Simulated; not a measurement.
# Te2Mo: slide and opening across a plane, part 2 of 4

How does the energy of Te₂Mo (P-6m2, No. 187; 6 atoms in the cell) change over two coordinates at once? A grid of runs gives the map.

DFT PBE+D3(BJ), scalar-relativistic, plane waves, PAW.

## 3. Full relaxation

Contents of input.yaml:

```yaml
crystal:
  lattice:
    - [3.560232814, 0.0, 0.0]
    - [-1.780116407, 3.0832520603, 0.0]
    - [0.0, 0.0, 17.52405782]
  atoms:
    - { symbol: Te, position: [0.33333333, 0.66666667, 0.89785545] }
    - { symbol: Te, position: [0.33333333, 0.66666667, 0.10214455] }
    - { symbol: Mo, position: [0.0, 0.0, 0.0] }
basis:
  ecutwfc: 420
kpoints:
  mp_grid: { grid: [9, 9, 2] }
hamiltonian:
  xc: pbe
  dispersion: d3bj
scf:
  occupations: { method: gaussian, width: 0.02 }
output:
  forces: true
  stress: true
  eigenvalues: true
  write_density: true
  write_potential: true
  elf: true
  volumetric_format: npy
relax:
  adjacent_minimum: "off"
  f_tol: 0.005
  max_steps: 80
  cell: { stress_tol: 0.05 }
```

Launch:

```
$ dft run input.yaml --threads 2 --pin off --max-ram 4096MiB --backend cpu --events-out ev --progress --plain --runs-dir out
```

What it wrote:

```text
Warning: RAYON_NUM_THREADS=2 ignored (pool sized by the plan → 2); use --threads N
Engine: dft, x86_64-unknown-linux-gnu
Pseudopotentials: kind: paw
Pseudopotential: Te, paw, valence charge 16, recommended cutoff 420 eV (normal), Te.paw
Pseudopotential: Mo, paw, valence charge 14, recommended cutoff 420 eV (normal), Mo.paw
Functional definition: PBE
  parameter kappa = 0.804
  parameter beta = 0.06672455060314922
  exchange = pbe_x(kappa = kappa, mu = beta*pi^2/3)
  correlation = pbe_c(beta = beta)
Crystal: 3 atoms, lattice volume = 192.363 Å³
Basis set: ecut = 420 eV, 3701 PW (Γ), exchange–correlation on 48×48×240 points (8 copies of the dense FFT grid, shifted against one another)
Bands: 28, of which v1, the nominal top of the filled ones, is band 23 counted from 1 (22 counted from 0)
Symmetry: 12 space group operations
Space group: P-6m2 (ITA 187), of the structure as read, at distance tolerance 5.8e-5 Å
k-points: 24 of 162 (time reversal used)
Non-local potential: Te, projectors of the file, l = 0: 2, l = 1: 2, l = 2: 2, l = 3: 2
Non-local potential: Mo, projectors of the file, l = 0: 3, l = 1: 2, l = 2: 2, l = 3: 1
PAW form: soft (Blöchl's): semilocal exchange-correlation on the pseudo side does not see the compensation charge
PAW one-centre angular grid: Te, 590 points (default); XC on 64 Gauss nodes
PAW one-centre angular grid: Mo, 590 points (default); XC on 64 Gauss nodes
Initial density: superposition of atomic densities (neutral atoms: chi_scale 0, normalization atom), corrected by the library's trained network
Initial wavefunctions: pseudopotential atomic-orbital guess
Functional: x = pbe(κ = 0.804, μ = 0.2195149727645171), c = pbe(β = 0.06672455060314922)
SCF iter   1: F=—  HF=-18917.893384 eV  |F-HF|=—  |Δ(HF+E_count)|=         —  Δρ=3.00e-3  dr2=6.21e-3  ethr=1.77e-3  ⟨swp⟩=10.1  Hψ=3468  notcnv=0
preconditioner: auto → Resta (q_TF=auto, 2.149 Å⁻¹)  ε∞=3.5  [insulator: Δε(μ)=1.060 eV  Ē_g=7.190 eV  σ=0.020 eV  W_gap=1.00  n_scr=28 (ndim 8)  ℏωp=11.4 eV  f_vac=0.584  D(μ)=0.00/eV (n_scr^D=0)  ε∞_Penn≈3.5  vacuum switching on, ρ_ref=3.7e-3 e/Å³]
SCF iter   2: F=—  HF=-18917.898317 eV  |F-HF|=—  |Δ(HF+E_count)|=   4.93e-3  Δρ=1.64e-3  dr2=2.03e-3  ethr=1.35e-5  ⟨swp⟩=3.2  Hψ=1654  notcnv=0  defer=24
SCF iter   3: F=—  HF=-18917.901190 eV  |F-HF|=—  |Δ(HF+E_count)|=   2.87e-3  Δρ=1.00e-3  dr2=5.04e-3  ethr=4.41e-6  ⟨swp⟩=2.0  Hψ=1012  notcnv=0  defer=24  recentre
SCF iter   4: F=—  HF=-18917.900785 eV  |F-HF|=—  |Δ(HF+E_count)|=   4.05e-4  Δρ=1.37e-4  dr2=5.00e-5  ethr=4.41e-6  ⟨swp⟩=2.0  Hψ=906  notcnv=0  defer=24
SCF iter   5: F=—  HF=-18917.900848 eV  |F-HF|=—  |Δ(HF+E_count)|=   6.29e-5  Δρ=4.87e-5  dr2=4.87e-6  ethr=1.09e-7  ⟨swp⟩=2.0  Hψ=836  notcnv=0  defer=24
SCF iter   6: F=—  HF=-18917.900853 eV  |F-HF|=—  |Δ(HF+E_count)|=   5.19e-6  Δρ=9.39e-6  dr2=3.01e-7  ethr=1.06e-8  ⟨swp⟩=2.0  Hψ=859  notcnv=0  defer=24
SCF iter   7: F=-18917.900854 eV  HF=-18917.900854 eV  |F-HF|=8.28e-9  |Δ(HF+E_count)|=   1.69e-7  Δρ=2.32e-6  dr2=1.32e-8  ethr=2.17e-10  ⟨swp⟩=16.9  Hψ=5282  notcnv=0
SCF 1 converged in 7 iterations: F = -18917.900854 eV  dr2 = 1.32e-8
relax step   1: F+E_penalty+E_count = -18917.90085358 eV  Δ(F+E_penalty+E_count) = +0.000e0 eV  max|allowed force component| = 8.333e-2 eV/Å  Δτ_max = 0.0000 Å  P = -0.481 GPa  Ω = 192.363 Å³  (7 SCF iters, dr2 threshold 1.00e-7 eV, accepted)
[... from here on, the SCF cycles and remarks between the steps are left out ...]
relax step   2: F+E_penalty+E_count = -18917.89396588 eV  Δ(F+E_penalty+E_count) = +6.888e-3 eV  max|allowed force component| = 4.073e-1 eV/Å  Δτ_max = 0.0758 Å  P = -0.195 GPa  Ω = 181.377 Å³  energy of the carried Pulay correction = +8.484e-4 eV  (8 SCF iters, dr2 threshold 3.00e-7 eV, rejected (line search))
relax step   3: F+E_penalty+E_count = -18917.91945874 eV  Δ(F+E_penalty+E_count) = -1.861e-2 eV  max|allowed force component| = 2.743e-2 eV/Å  Δτ_max = 0.0236 Å  P = -0.025 GPa  Ω = 186.860 Å³  energy of the carried Pulay correction = +4.188e-4 eV  (10 SCF iters, accepted)
relax step   4: F+E_penalty+E_count = -18917.91977716 eV  Δ(F+E_penalty+E_count) = -3.184e-4 eV  max|allowed force component| = 5.804e-3 eV/Å  Δτ_max = 0.0056 Å  P = -0.015 GPa  Ω = 186.130 Å³  energy of the carried Pulay correction = +4.753e-4 eV  (6 SCF iters, dr2 threshold 4.70e-8 eV, accepted)
relax step   5: F+E_penalty+E_count = -18917.91995752 eV  Δ(F+E_penalty+E_count) = -1.804e-4 eV  max|allowed force component| = 1.155e-3 eV/Å  Δτ_max = 0.0088 Å  P = -0.004 GPa  Ω = 185.195 Å³  energy of the carried Pulay correction = +5.479e-4 eV  (7 SCF iters, dr2 threshold 2.11e-9 eV, accepted)
relax step   6: F+E_penalty+E_count = -18917.92127212 eV  Δ(F+E_penalty+E_count) = -1.315e-3 eV  max|allowed force component| = 8.368e-2 eV/Å  Δτ_max = 0.0881 Å  P = +0.142 GPa  Ω = 176.151 Å³  energy of the carried Pulay correction = +1.270e-3 eV  (10 SCF iters, accepted)
relax step   7: F+E_penalty+E_count = -18917.92179899 eV  Δ(F+E_penalty+E_count) = -5.269e-4 eV  max|allowed force component| = 3.645e-2 eV/Å  Δτ_max = 0.0097 Å  P = +0.054 GPa  Ω = 175.583 Å³  energy of the carried Pulay correction = +1.316e-3 eV  (6 SCF iters, dr2 threshold 3.00e-7 eV, accepted)
relax step   8: F+E_penalty+E_count = -18917.92341074 eV  Δ(F+E_penalty+E_count) = -1.612e-3 eV  max|allowed force component| = 7.696e-2 eV/Å  Δτ_max = 0.0996 Å  P = +0.139 GPa  Ω = 166.673 Å³  energy of the carried Pulay correction = +2.065e-3 eV  (10 SCF iters, accepted)
relax step   9: F+E_penalty+E_count = -18917.92472234 eV  Δ(F+E_penalty+E_count) = -1.312e-3 eV  max|allowed force component| = 6.560e-2 eV/Å  Δτ_max = 0.0619 Å  P = +0.128 GPa  Ω = 161.761 Å³  energy of the carried Pulay correction = +2.495e-3 eV  (7 SCF iters, dr2 threshold 3.00e-7 eV, accepted)
relax step  10: F+E_penalty+E_count = -18917.92691823 eV  Δ(F+E_penalty+E_count) = -2.196e-3 eV  max|allowed force component| = 1.339e-3 eV/Å  Δτ_max = 0.0939 Å  P = -0.015 GPa  Ω = 155.220 Å³  energy of the carried Pulay correction = +3.085e-3 eV  (7 SCF iters, dr2 threshold 2.69e-7 eV, accepted)
relax step  11: F+E_penalty+E_count = -18917.92737270 eV  Δ(F+E_penalty+E_count) = -4.545e-4 eV  max|allowed force component| = 2.037e-1 eV/Å  Δτ_max = 0.1168 Å  P = +0.448 GPa  Ω = 146.128 Å³  energy of the carried Pulay correction = +3.944e-3 eV  (10 SCF iters, rejected (line search))
relax step  12: F+E_penalty+E_count = -18917.92840676 eV  Δ(F+E_penalty+E_count) = -1.489e-3 eV  max|allowed force component| = 1.011e-2 eV/Å  Δτ_max = 0.0622 Å  P = +0.008 GPa  Ω = 150.837 Å³  energy of the carried Pulay correction = +3.493e-3 eV  (10 SCF iters, accepted)
relax step  13: F+E_penalty+E_count = -18917.93002554 eV  Δ(F+E_penalty+E_count) = -1.619e-3 eV  max|allowed force component| = 4.906e-2 eV/Å  Δτ_max = 0.0642 Å  P = +0.092 GPa  Ω = 146.416 Å³  energy of the carried Pulay correction = +3.916e-3 eV  (9 SCF iters, dr2 threshold 6.39e-9 eV, accepted)
relax step  14: F+E_penalty+E_count = -18917.93312229 eV  Δ(F+E_penalty+E_count) = -3.097e-3 eV  max|allowed force component| = 8.303e-2 eV/Å  Δτ_max = 0.1089 Å  P = +0.186 GPa  Ω = 139.580 Å³  energy of the carried Pulay correction = +4.592e-3 eV  (7 SCF iters, dr2 threshold 1.50e-7 eV, accepted)
relax step  15: F+E_penalty+E_count = -18917.93794203 eV  Δ(F+E_penalty+E_count) = -4.820e-3 eV  max|allowed force component| = 1.749e-1 eV/Å  Δτ_max = 0.1572 Å  P = +0.386 GPa  Ω = 130.663 Å³  energy of the carried Pulay correction = +5.516e-3 eV  (7 SCF iters, dr2 threshold 3.00e-7 eV, accepted)
relax step  16: F+E_penalty+E_count = -18917.94687354 eV  Δ(F+E_penalty+E_count) = -8.932e-3 eV  max|allowed force component| = 2.236e-1 eV/Å  Δτ_max = 0.1875 Å  P = +0.551 GPa  Ω = 121.480 Å³  energy of the carried Pulay correction = +6.522e-3 eV  (9 SCF iters, dr2 threshold 3.00e-7 eV, accepted)
relax step  17: F+E_penalty+E_count = -18917.96319831 eV  Δ(F+E_penalty+E_count) = -1.632e-2 eV  max|allowed force component| = 4.002e-2 eV/Å  Δτ_max = 0.1951 Å  P = -0.050 GPa  Ω = 114.402 Å³  energy of the carried Pulay correction = +7.338e-3 eV  (9 SCF iters, dr2 threshold 3.00e-7 eV, accepted)
relax step  18: F+E_penalty+E_count = -18917.95448466 eV  Δ(F+E_penalty+E_count) = +8.714e-3 eV  max|allowed force component| = 7.326e-1 eV/Å  Δτ_max = 0.1743 Å  P = +2.063 GPa  Ω = 105.190 Å³  energy of the carried Pulay correction = +8.457e-3 eV  (8 SCF iters, dr2 threshold 1.00e-7 eV, rejected (line search))
relax step  19: F+E_penalty+E_count = -18917.97144845 eV  Δ(F+E_penalty+E_count) = -8.250e-3 eV  max|allowed force component| = 1.674e-2 eV/Å  Δτ_max = 0.0928 Å  P = -0.099 GPa  Ω = 110.918 Å³  energy of the carried Pulay correction = +7.754e-3 eV  (11 SCF iters, accepted)
relax step  20: F+E_penalty+E_count = -18917.98213276 eV  Δ(F+E_penalty+E_count) = -1.068e-2 eV  max|allowed force component| = 4.351e-2 eV/Å  Δτ_max = 0.0971 Å  P = -0.099 GPa  Ω = 107.464 Å³  energy of the carried Pulay correction = +8.175e-3 eV  (8 SCF iters, dr2 threshold 2.70e-7 eV, accepted)
relax step  21: F+E_penalty+E_count = -18918.00119737 eV  Δ(F+E_penalty+E_count) = -1.906e-2 eV  max|allowed force component| = 1.783e-1 eV/Å  Δτ_max = 0.1448 Å  P = +0.273 GPa  Ω = 102.179 Å³  energy of the carried Pulay correction = +8.837e-3 eV  (8 SCF iters, dr2 threshold 2.10e-7 eV, accepted)
relax step  22: F+E_penalty+E_count = -18918.03012763 eV  Δ(F+E_penalty+E_count) = -2.893e-2 eV  max|allowed force component| = 3.812e-1 eV/Å  Δτ_max = 0.1900 Å  P = +0.844 GPa  Ω = 95.899 Å³  energy of the carried Pulay correction = +9.653e-3 eV  (8 SCF iters, dr2 threshold 3.00e-7 eV, accepted)
relax step  23: F+E_penalty+E_count = -18918.07142776 eV  Δ(F+E_penalty+E_count) = -4.130e-2 eV  max|allowed force component| = 7.491e-2 eV/Å  Δτ_max = 0.1965 Å  P = -0.471 GPa  Ω = 92.069 Å³  energy of the carried Pulay correction = +1.017e-2 eV  (8 SCF iters, dr2 threshold 3.00e-7 eV, accepted)
relax step  24: F+E_penalty+E_count = -18918.10305607 eV  Δ(F+E_penalty+E_count) = -3.163e-2 eV  max|allowed force component| = 6.277e-1 eV/Å  Δτ_max = 0.1951 Å  P = +1.697 GPa  Ω = 85.481 Å³  energy of the carried Pulay correction = +1.108e-2 eV  (7 SCF iters, dr2 threshold 3.00e-7 eV, accepted)
relax step  25: F+E_penalty+E_count = -18918.14307085 eV  Δ(F+E_penalty+E_count) = -4.001e-2 eV  max|allowed force component| = 2.830e-1 eV/Å  Δτ_max = 0.1932 Å  P = +0.612 GPa  Ω = 82.443 Å³  energy of the carried Pulay correction = +1.151e-2 eV  (7 SCF iters, dr2 threshold 3.00e-7 eV, accepted)
relax step  26: F+E_penalty+E_count = -18917.97833804 eV  Δ(F+E_penalty+E_count) = +1.647e-1 eV  max|allowed force component| = 1.052e0 eV/Å  Δτ_max = 0.1574 Å  P = -4.191 GPa  Ω = 90.145 Å³  energy of the carried Pulay correction = +1.043e-2 eV  (8 SCF iters, dr2 threshold 3.00e-7 eV, rejected (line search))
relax step  27: F+E_penalty+E_count = -18918.15073968 eV  Δ(F+E_penalty+E_count) = -7.669e-3 eV  max|allowed force component| = 5.849e-3 eV/Å  Δτ_max = 0.0981 Å  P = +0.152 GPa  Ω = 80.840 Å³  energy of the carried Pulay correction = +1.175e-2 eV  (11 SCF iters, accepted)
relax step  28: F+E_penalty+E_count = -18918.15080925 eV  Δ(F+E_penalty+E_count) = -6.956e-5 eV  max|allowed force component| = 2.168e-3 eV/Å  Δτ_max = 0.0032 Å  P = -0.003 GPa  Ω = 81.053 Å³  energy of the carried Pulay correction = +1.172e-2 eV  (5 SCF iters, dr2 threshold 7.92e-8 eV, accepted)
relax step  29: F+E_penalty+E_count = -18918.15077715 eV  Δ(F+E_penalty+E_count) = +3.210e-5 eV  max|allowed force component| = 6.759e-3 eV/Å  Δτ_max = 0.0059 Å  P = -0.035 GPa  Ω = 81.174 Å³  energy of the carried Pulay correction = +1.170e-2 eV  (8 SCF iters, rejected (line search))
relax step  30: F+E_penalty+E_count = -18918.15080969 eV  Δ(F+E_penalty+E_count) = -4.387e-7 eV  max|allowed force component| = 2.506e-4 eV/Å  Δτ_max = 0.0029 Å  P = +0.001 GPa  Ω = 81.098 Å³  energy of the carried Pulay correction = +1.171e-2 eV  (8 SCF iters, accepted)
relax step  31: F+E_penalty+E_count = -18918.14815189 eV  Δ(F+E_penalty+E_count) = +2.658e-3 eV  max|allowed force component| = 1.298e-3 eV/Å  Δτ_max = 0.0000 Å  P = -0.006 GPa  Ω = 81.098 Å³  stress off target by 1.38e-2 GPa  SCF on the basis re-selected at this cell (its energy is not comparable with the rows above)  (7 SCF iters)
basis re-selected at this cell: Δ(F+E_penalty+E_count) = +2.658e-3 eV, ΔP = -0.007 GPa vs the last step (what re-selecting the basis moved, of the pressure what is left beyond the Pulay correction that the steps carried, after the strain that the cell walked since its last selection, with what the two solves' SCF thresholds leave and, on support functions, any second-order correction that the steps lacked; it is no measure of the basis error at this ecutwfc). The dense FFT grid was sized anew with the basis: this SCF ran on 24×24×54 points, the steps before it on 24×24×120, so part of this shift can come from that change (see relax.cell in the input reference). This SCF's stress stands 1.38e-2 GPa from its target on what of the cell is left free (relax.cell.stress_tol is 5.00e-2 GPa) and its largest allowed force component is 1.30e-3 eV/Å (relax.f_tol is 5.00e-3 eV/Å): within both
SCF converged after 7 iterations
Free energy (F): -18918.148152 eV
Harris-Foulkes:  -18918.148152 eV  (|F-HF|=1.46e-11)
Internal energy: -18918.148152 eV  (E = F + TS)
E sigma→0 (E₀):  -18918.148152 eV
Fermi energy:    11.580924 eV
--- Per-component energies (eV) ---
  E_band       = -630.166580
  E_kinetic    = 804.986965
  E_local      = -4558.426539  (includes V_loc(G=0)·N_el)
  E_nonlocal   = -476.300946
  E_hartree    = 2471.675740
  E_xc         = -433.012585
  E_vxc        = -438.602498  (∫ρ·V_xc dr)
  E_paw        = -12526.956743  (= ΣΔE_a)
  E_vpaw       = -905.174779  (= ΣTr[D̂ρ^β])
  E_aug_tail   = -0.000316  (compensation charges beyond the density's cutoff)
  E_ewald      = -4198.622258
  E_disp       = -1.491469  (pairwise vdW)
  E_smearing   = -0.000000  (= −TS)
  E_closure    = -0.000000  (closes the sum)
  Σ components = -18918.148152   (vs F -18918.148152, Δ=0.00e0)
--- Forces (eV/Å), atoms counted from 1 ---
  atom   1  Te     0.00000000    -0.00000000    -0.00129844
  atom   2  Te     0.00000000    -0.00000000     0.00129844
  atom   3  Mo     0.00000000     0.00000000     0.00000000
  max |Σ_I F_I| component: 3.70e-17 eV/Å
--- Stress (GPa, compression-positive) ---
       -0.002826      -0.000000      -0.000000
        0.000000      -0.002826      -0.000000
       -0.000000      -0.000000      -0.013792
  P = ⅓ Tr σ = -0.0065 GPa (-0.065 kbar)
--- Band table (eV; the first three rows and the last of 24) ---
  k-point 0: bands = ["-49.6018", "-25.4992", "-25.4992", "-25.4887", "-25.4887", "-25.4288", "-25.4288", "-25.4179", "-25.4179", "-25.4070", "-25.3973", "-23.7810", "-23.6066", "-23.6066", "-1.7582", "-0.7027", "5.6146", "9.4567", "9.4567", "10.0005", "10.1151", "10.2445", "10.2445", "14.3214", "14.3214", "14.4698", "14.4698", "16.3237"]
[... 3 lines left out ...]
--- Relaxed structure (30 steps of the walk, 25 accepted, 1 SCFs on fresh bases) ---
  F+E_penalty+E_count = -18918.14815189 eV   max|allowed force component| = 1.298e-3 eV/Å   (the final SCF, on the basis selected at the relaxed cell)
  cell:  # Å, volume = 81.0976 Å³
    - [3.4941330841190834, -3.4842255910168293e-33, 0.0]
    - [-1.7470665420595417, 3.0260080150507953, 0.0]
    - [0.0, 0.0, 7.6700538832301]
  atoms:
    - { symbol: Te, position: [0.33333333333333337, 0.6666666666666666, 0.7627300582225932] }
    - { symbol: Te, position: [0.33333333333333337, 0.6666666666666666, 0.23726994177740687] }
    - { symbol: Mo, position: [3.700743442989877e-17, 3.289549685743083e-17, 0.0] }
```

Run time: 4 min. Hardware: 2 threads of Intel Xeon Platinum 8259CL at 2.50GHz (Skylake/Cascade Lake), shared host; peak memory 0.53 GiB.

The steps of the relaxation:

| step | E - E(step 1) (eV/cell) | largest force component (eV/Å) | pressure (GPa) | volume (Å³) |
| --- | --- | --- | --- | --- |
| 1 | 0.0000 | 0.0833 | -0.48 | 192.36 |
| 2 | 0.0069 | 0.4073 | -0.19 | 181.38 |
| 3 | -0.0186 | 0.0274 | -0.02 | 186.86 |
| 4 | -0.0189 | 0.0058 | -0.01 | 186.13 |
| 5 | -0.0191 | 0.0012 | 0.00 | 185.20 |
| 6 | -0.0204 | 0.0837 | 0.14 | 176.15 |
| 7 | -0.0209 | 0.0364 | 0.05 | 175.58 |
| 8 | -0.0226 | 0.0770 | 0.14 | 166.67 |
| 9 | -0.0239 | 0.0656 | 0.13 | 161.76 |
| 10 | -0.0261 | 0.0013 | -0.01 | 155.22 |
| 11 | -0.0265 | 0.2037 | 0.45 | 146.13 |
| 12 | -0.0276 | 0.0101 | 0.01 | 150.84 |
| 13 | -0.0292 | 0.0491 | 0.09 | 146.42 |
| 14 | -0.0323 | 0.0830 | 0.19 | 139.58 |
| 15 | -0.0371 | 0.1749 | 0.39 | 130.66 |
| 16 | -0.0460 | 0.2236 | 0.55 | 121.48 |
| 17 | -0.0623 | 0.0400 | -0.05 | 114.40 |
| 18 | -0.0536 | 0.7326 | 2.06 | 105.19 |
| 19 | -0.0706 | 0.0167 | -0.10 | 110.92 |
| 20 | -0.0813 | 0.0435 | -0.10 | 107.46 |
| 21 | -0.1003 | 0.1783 | 0.27 | 102.18 |
| 22 | -0.1293 | 0.3812 | 0.84 | 95.90 |
| 23 | -0.1706 | 0.0749 | -0.47 | 92.07 |
| 24 | -0.2022 | 0.6277 | 1.70 | 85.48 |
| 25 | -0.2422 | 0.2830 | 0.61 | 82.44 |
| 26 | -0.0775 | 1.0517 | -4.19 | 90.15 |
| 27 | -0.2499 | 0.0058 | 0.15 | 80.84 |
| 28 | -0.2500 | 0.0022 | 0.00 | 81.05 |
| 29 | -0.2499 | 0.0068 | -0.04 | 81.17 |
| 30 | -0.2500 | 0.0003 | 0.00 | 81.10 |
| 31 | -0.2473 | 0.0013 | -0.01 | 81.10 |

Step 1 is the start. Step 31 repeats the geometry before it on a plane-wave basis chosen anew for that cell, so its energy need not be comparable with the rows above. Steps 2, 11, 18, 26, 29 were tried and not accepted.

|  | before | after | change |
| --- | --- | --- | --- |
| a (Å) | 3.560 | 3.494 | -1.9 % |
| b (Å) | 3.560 | 3.494 | -1.9 % |
| c (Å) | 17.524 | 7.670 | -56.2 % |
| volume (Å³/atom) | 64.12 | 27.03 | -57.8 % |
| shortest distance (Å) | 2.726 | 2.717 | -0.3 % |
| space group (0.01 Å) | P-6m2 | P-6m2 | same |

The run keeps the 12 symmetry operations of the start, so it could not have lowered the symmetry.

Density in a lattice plane of the grid's cell (edges 3.49 and 7.67 Å, at 0.667 of the third edge), which holds Te.

Ten even steps from '0' (0.01 e/Å³) to '9' (15.12 e/Å³):
```
0000000000
0000000000
0001100000
0037610000
0049820000
0014310000
0000000000
0000000000
0000000000
0000000000
0000000000
0000000000
0000000000
0014310000
0049820000
0037610000
0001100000
0000000000
0000000000
0000000000
```
Columns run along the first of these edges and rows up along the second, over one cell in 10 and 20 even steps from the bottom left corner. Atoms in the plane (fractional): Te at (0.33, 0.76), Te at (0.33, 0.24).

ELF in the same plane.

Values, 12 rows by 6 columns:
```
0.28 0.52 0.45 0.52 0.28 0.13
0.58 0.40 0.15 0.39 0.58 0.24
0.54 0.23 0.15 0.23 0.54 0.22
0.62 0.60 0.44 0.60 0.62 0.11
0.34 0.73 0.78 0.73 0.34 0.03
0.03 0.07 0.09 0.07 0.03 0.01
0.34 0.73 0.78 0.73 0.34 0.03
0.62 0.60 0.44 0.60 0.62 0.11
0.54 0.23 0.15 0.23 0.54 0.22
0.58 0.40 0.15 0.39 0.58 0.24
0.28 0.52 0.45 0.52 0.28 0.13
0.18 0.20 0.17 0.20 0.18 0.30
```
Columns run along the first of these edges and rows up along the second, over one cell in 6 and 12 even steps from the bottom left corner. Atoms in the plane (fractional): Te at (0.33, 0.76), Te at (0.33, 0.24).

Both are smooth fields of the valence electrons: close to the nuclei they are not physical.

Maxima of ELF outside the ion cores: 0.81 beside Te, off the lines to its neighbours, 1.3 Å from Te; 0.64 on the Te–Mo line, 1.2 Å from Te.

(Continued in part 3 of 4.)
